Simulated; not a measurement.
# ThGe: LDA, GGA and meta-GGA on one cell

How much do pressure and electronic structure of ThGe hang on the functional? The cell is held and solved under LDA, PBEsol, r²SCAN. Some runs scale the volume too.

Method: DFT, scalar-relativistic, functionals as named in each step.

## (1) The structure to begin with

Symmetry: Fm-3m, No. 225, cubic system. Conventional cell: a = 6.046 Å, b = 6.046 Å, c = 6.046 Å, α = 90.00°, β = 90.00°, γ = 90.00°. Th (site symmetry m-3m) has 6 Ge at 3.02 Å as nearest neighbours. Ge (site symmetry m-3m) is surrounded by 6 Th at 3.02 Å.

Coordinates:

```xyz
2
Lattice="0.0000 3.0230 3.0230 3.0230 0.0000 3.0230 3.0230 3.0230 0.0000" Properties=species:S:1:pos:R:3 pbc="T T T"
Th    3.0230    3.0230    3.0230
Ge    0.0000    0.0000    0.0000
```

Atoms are numbered in the order of the input: Th1, Ge2.

## (2) LDA, LAPW

input.yaml

```yaml
crystal:
  lattice:
    - [0.0, 3.023, 3.023]
    - [3.023, 0.0, 3.023]
    - [3.023, 3.023, 0.0]
  atoms:
    - { symbol: Th, position: [0.5, 0.5, 0.5] }
    - { symbol: Ge, position: [0.0, 0.0, 0.0] }
kpoints:
  mp_grid: { grid: [10, 10, 10] }
  band_path:
    path:
      - [0.0, 0.0, 0.0]
      - [0.5, 0.0, 0.5]
      - [0.625, 0.25, 0.625]
      - [0.375, 0.375, 0.75]
      - [0.0, 0.0, 0.0]
      - [0.5, 0.5, 0.5]
      - [0.5, 0.25, 0.75]
      - [0.5, 0.0, 0.5]
    npoints: 5
scf:
  occupations: { method: fermi_dirac, width: 0.08 }
hamiltonian:
  xc: lda
  pseudopotentials: { kind: all_electron, lapw: { basis_error: 0.001 } }
output:
  forces: true
  stress: true
  eigenvalues: true
```

Output, shortened:

```text
LAPW: plane waves up to 7.019 Å⁻¹, error target 1.0e-3 eV per atom; small_component_spin mean_spin; Ge in spheres of 1.496 Å, 22 of its electrons in bands, Dirac shells []; Th in spheres of 1.527 Å, 30 of its electrons in bands, Dirac shells []
[...]
Pseudopotentials: kind: all_electron
Pseudopotential: Th, LAPW, valence charge 30, Koelling and Harmon's equation, gaussian nucleus
Pseudopotential: Ge, LAPW, valence charge 22, Koelling and Harmon's equation, gaussian nucleus
Functional definition: SPW92
[...]
Crystal: 2 atoms, lattice volume = 55.252 Å³
Basis set: ecut = 187.71007151144042 eV, 331 PW (Γ), exchange–correlation at level 2
Bands: 32, of which v1, the nominal top of the filled ones, is band 26 counted from 1 (25 counted from 0)
Symmetry: 48 space group operations
Space group: Fm-3m (ITA 225), of the structure as read, at distance tolerance 3.8e-5 Å
k-points: 47 of 1000
[...]
SCF iter   1: F=—  HF=-775980.582722 eV  |F-HF|=—  |Δ(HF+E_count)|=         —  Δρ=2.45e-2  dr2=6.92e-1  ethr=1.33e-3  ⟨swp⟩=2.0  Hψ=9739  notcnv=0
[...]
the basis was enlarged: its passes take 53.5 KiB over the memory plan, 1 of 1 planned eigensolver slots
[...]
SCF iter  10: F=-775980.400236 eV  HF=-775980.400237 eV  |F-HF|=8.41e-8  |Δ(HF+E_count)|=   2.68e-9  Δρ=8.02e-6  dr2=8.23e-8  ethr=6.96e-10  ⟨swp⟩=2.0  Hψ=4625  notcnv=0
[...]
NSCF: frozen V_eff on 36 k-points
SCF converged after 10 iterations
Free energy (F): -775980.400236 eV
[...]
E sigma→0 (E₀):  -775980.391597 eV
Entropy (-TS):   -0.017278 eV (-8.639 meV/atom)
Fermi energy:    15.555608 eV
[...]
--- Forces (eV/Å), atoms counted from 1 ---
  atom   1  Th    -0.00000000    -0.00000000     0.00000000
  atom   2  Ge    -0.00000000     0.00000000     0.00000000
[...]
--- Stress (GPa, compression-positive) ---
       -3.140803       0.000000      -0.000000
        0.000000      -3.140803      -0.000000
       -0.000000      -0.000000      -3.140803
  P = ⅓ Tr σ = -3.1408 GPa (-31.408 kbar)
--- Band table (eV; the first three rows and the last of 47) ---
[...]
```

Run time: 18 s. Hardware: 1 thread, shared host.

This run gives: pressure -3.14 GPa; no gap.

## (3) LDA, PAW

Edit input.yaml of step 2 so:

```diff
@@ -25,3 +25,3 @@
   xc: lda
-  pseudopotentials: { kind: all_electron, lapw: { basis_error: 0.001 } }
+  pseudopotentials: { kind: paw }
 output:
@@ -30 +30,2 @@
   eigenvalues: true
+  efg: { contact_densities: true }
```

Output, shortened:

```text
Th: output.efg is read without spin–orbit coupling, which moves field gradients at and beside such atoms by some per cent and up to a factor of two; PAW files take it under magnetization.noncollinear and magnetization.spin_orbit
[...]
Pseudopotentials: kind: paw
Pseudopotential: Th, paw, valence charge 12, recommended cutoff 420 eV (normal)
Pseudopotential: Ge, paw, valence charge 14, recommended cutoff 420 eV (normal)
[... 1 set-up line as earlier in the session ...]
[...]
Crystal: 2 atoms, lattice volume = 55.252 Å³
Basis set: ecut = 420 eV, 1067 PW (Γ)
Bands: 17, of which v1, the nominal top of the filled ones, is band 13 counted from 1 (12 counted from 0)
[... 2 set-up lines as earlier in the session ...]
k-points: 47 of 1000
[...]
  atom   1  Th     0.00000000    -0.00000000    -0.00000000
  atom   2  Ge     0.00000000    -0.00000000    -0.00000000
[...]
--- Stress (GPa, compression-positive) ---
       -3.193404       0.000000       0.000000
        0.000000      -3.193404       0.000000
        0.000000      -0.000000      -3.193404
  P = ⅓ Tr σ = -3.1934 GPa (-31.934 kbar)
--- PAW observables at the nuclei: V_zz in 10²¹ V/m², potentials from the cell's mean, atoms counted from 1 ---
  atom   1  Th V_zz =    +0.000000   η = 0.0000   by run symmetry: forbidden
            electrostatic potential = -20417.334094 V   contact ρ = 30952446.146054 e/Å³
  atom   2  Ge V_zz =    +0.000000   η = 0.0000   by run symmetry: forbidden
            electrostatic potential = -4328.819069 V   contact ρ = 209215.482844 e/Å³
--- Band table (eV; the first three rows and the last of 47) ---
  k-point 0: bands = ["-27.7095", "-11.4970", "-11.4970", "-11.4660", "-11.4660", "-11.4660", "-5.2739", "-5.2739", "-5.2739", "2.9535", "11.9746", "11.9746", "11.9746", "12.7808", "12.7808", "12.7808", "13.4091"]
[...]
```

Wall time 7.9 s (1 thread, shared host).

In short: pressure -3.19 GPa; no gap.

## (4) PBEsol, LAPW

Edit input.yaml of step 3 so:

```diff
@@ -24,4 +24,4 @@
 hamiltonian:
-  xc: lda
-  pseudopotentials: { kind: paw }
+  xc: pbesol
+  pseudopotentials: { kind: all_electron, lapw: { basis_error: 0.001 } }
 output:
@@ -30,2 +30 @@
   eigenvalues: true
-  efg: { contact_densities: true }
```

Output, shortened:

```text
LAPW: plane waves up to 7.021 Å⁻¹, error target 1.0e-3 eV per atom; small_component_spin mean_spin; Ge in spheres of 1.495 Å, 22 of its electrons in bands, Dirac shells []; Th in spheres of 1.528 Å, 30 of its electrons in bands, Dirac shells []
[...]
[... 3 set-up lines as earlier in the session ...]
Functional definition: PBEsol
[...]
Crystal: 2 atoms, lattice volume = 55.252 Å³
Basis set: ecut = 187.81532645564107 eV, 331 PW (Γ), exchange–correlation at level 2
Bands: 32, of which v1, the nominal top of the filled ones, is band 26 counted from 1 (25 counted from 0)
[... 2 set-up lines as earlier in the session ...]
k-points: 47 of 1000
[...]
the basis was enlarged: its passes take 98.5 KiB over the memory plan, 1 of 1 planned eigensolver slots
[...]
SCF iter  10: F=-776201.644052 eV  HF=-776201.644052 eV  |F-HF|=5.82e-10  |Δ(HF+E_count)|=   3.60e-8  Δρ=3.84e-6  dr2=9.23e-9  ethr=8.49e-10  ⟨swp⟩=2.0  Hψ=4625  notcnv=0
[...]
NSCF: frozen V_eff on 36 k-points
SCF converged after 10 iterations
Free energy (F): -776201.644052 eV
[...]
E sigma→0 (E₀):  -776201.635417 eV
Entropy (-TS):   -0.017269 eV (-8.635 meV/atom)
Fermi energy:    15.688195 eV
[...]
--- Forces (eV/Å), atoms counted from 1 ---
  atom   1  Th    -0.00000000     0.00000000     0.00000000
  atom   2  Ge    -0.00000000    -0.00000000     0.00000000
[...]
--- Stress (GPa, compression-positive) ---
       -1.417951       0.000000       0.000000
        0.000000      -1.417951      -0.000000
        0.000000      -0.000000      -1.417951
  P = ⅓ Tr σ = -1.4180 GPa (-14.180 kbar)
--- Band table (eV; the first three rows and the last of 47) ---
[...]
```

Wall time 18 s (1 thread, shared host).

Result: pressure -1.42 GPa; no gap.

## (5) PBEsol, PAW

Edit input.yaml of step 4 so:

```diff
@@ -25,3 +25,3 @@
   xc: pbesol
-  pseudopotentials: { kind: all_electron, lapw: { basis_error: 0.001 } }
+  pseudopotentials: { kind: paw }
 output:
@@ -30 +30,2 @@
   eigenvalues: true
+  efg: { contact_densities: true }
```

Output, shortened:

```text
Th: output.efg is read without spin–orbit coupling, which moves field gradients at and beside such atoms by some per cent and up to a factor of two; PAW files take it under magnetization.noncollinear and magnetization.spin_orbit
[...]
[... 4 set-up lines as earlier in the session ...]
[...]
Crystal: 2 atoms, lattice volume = 55.252 Å³
Basis set: ecut = 420 eV, 1067 PW (Γ), exchange–correlation on 60×60×60 points (8 copies of the dense FFT grid, shifted against one another)
Bands: 17, of which v1, the nominal top of the filled ones, is band 13 counted from 1 (12 counted from 0)
[... 2 set-up lines as earlier in the session ...]
k-points: 47 of 1000
[...]
  atom   1  Th     0.00000000     0.00000000    -0.00000000
  atom   2  Ge     0.00000000    -0.00000000    -0.00000000
[...]
--- Stress (GPa, compression-positive) ---
       -1.475314       0.000000       0.000000
        0.000000      -1.475314       0.000000
        0.000000      -0.000000      -1.475314
  P = ⅓ Tr σ = -1.4753 GPa (-14.753 kbar)
--- PAW observables at the nuclei: V_zz in 10²¹ V/m², potentials from the cell's mean, atoms counted from 1 ---
  atom   1  Th V_zz =    +0.000000   η = 0.0000   by run symmetry: forbidden
            electrostatic potential = -20417.090467 V   contact ρ = 31035329.815842 e/Å³
  atom   2  Ge V_zz =    +0.000000   η = 0.0000   by run symmetry: forbidden
            electrostatic potential = -4328.695436 V   contact ρ = 209852.909434 e/Å³
--- Band table (eV; the first three rows and the last of 47) ---
  k-point 0: bands = ["-27.4645", "-11.2723", "-11.2723", "-11.2418", "-11.2418", "-11.2418", "-5.1027", "-5.1027", "-5.1027", "3.1140", "12.1247", "12.1247", "12.1247", "12.9066", "12.9066", "12.9066", "13.5693"]
[...]
```

Run time: 7.7 s. Hardware: 1 thread, shared host.

Read from it: pressure -1.48 GPa; no gap.

## (6) PBEsol, LAPW, volume × 1.04

input.yaml

```yaml
crystal:
  lattice:
    - [0.0, 3.0627808778, 3.0627808778]
    - [3.0627808778, 0.0, 3.0627808778]
    - [3.0627808778, 3.0627808778, 0.0]
  atoms:
    - { symbol: Th, position: [0.5, 0.5, 0.5] }
    - { symbol: Ge, position: [0.0, 0.0, 0.0] }
kpoints:
  mp_grid: { grid: [10, 10, 10] }
scf:
  occupations: { method: fermi_dirac, width: 0.08 }
hamiltonian:
  xc: pbesol
  pseudopotentials: { kind: all_electron, lapw: { basis_error: 0.001 } }
output:
  forces: true
  stress: true
  eigenvalues: true
```

Output, shortened:

```text
LAPW: plane waves up to 6.899 Å⁻¹, error target 1.0e-3 eV per atom; small_component_spin mean_spin; Ge in spheres of 1.514 Å, 22 of its electrons in bands, Dirac shells []; Th in spheres of 1.549 Å, 30 of its electrons in bands, Dirac shells []
[...]
[... 4 set-up lines as earlier in the session ...]
[...]
Crystal: 2 atoms, lattice volume = 57.462 Å³
Basis set: ecut = 181.3312255764037 eV, 331 PW (Γ), exchange–correlation at level 2
Bands: 32, of which v1, the nominal top of the filled ones, is band 26 counted from 1 (25 counted from 0)
[... 1 set-up line as earlier in the session ...]
Space group: Fm-3m (ITA 225), of the structure as read, at distance tolerance 3.9e-5 Å
k-points: 47 of 1000
[...]
SCF iter   1: F=—  HF=-776201.749365 eV  |F-HF|=—  |Δ(HF+E_count)|=         —  Δρ=2.30e-2  dr2=6.57e-1  ethr=1.26e-3  ⟨swp⟩=2.0  Hψ=9712  notcnv=0
[...]
the basis was enlarged: its passes take 144.0 KiB over the memory plan, 1 of 1 planned eigensolver slots
[...]
SCF iter  10: F=-776201.601859 eV  HF=-776201.601859 eV  |F-HF|=3.66e-8  |Δ(HF+E_count)|=   1.20e-8  Δρ=7.27e-6  dr2=5.99e-8  ethr=8.60e-10  ⟨swp⟩=2.0  Hψ=4625  notcnv=0
[...]
SCF converged after 10 iterations
Free energy (F): -776201.601859 eV
[...]
E sigma→0 (E₀):  -776201.593081 eV
Entropy (-TS):   -0.017556 eV (-8.778 meV/atom)
Fermi energy:    14.986614 eV
[...]
--- Forces (eV/Å), atoms counted from 1 ---
  atom   1  Th    -0.00000000     0.00000000    -0.00000000
  atom   2  Ge    -0.00000000     0.00000000     0.00000000
[...]
--- Stress (GPa, compression-positive) ---
       -4.581369       0.000000       0.000000
        0.000000      -4.581369      -0.000000
        0.000000      -0.000000      -4.581369
  P = ⅓ Tr σ = -4.5814 GPa (-45.814 kbar)
--- Band table (eV; the first three rows and the last of 47) ---
[...]
```

Run time: 16 s. Hardware: 1 thread, shared host.

Read from it: pressure -4.58 GPa; no gap.

[end of part 1 of 2]
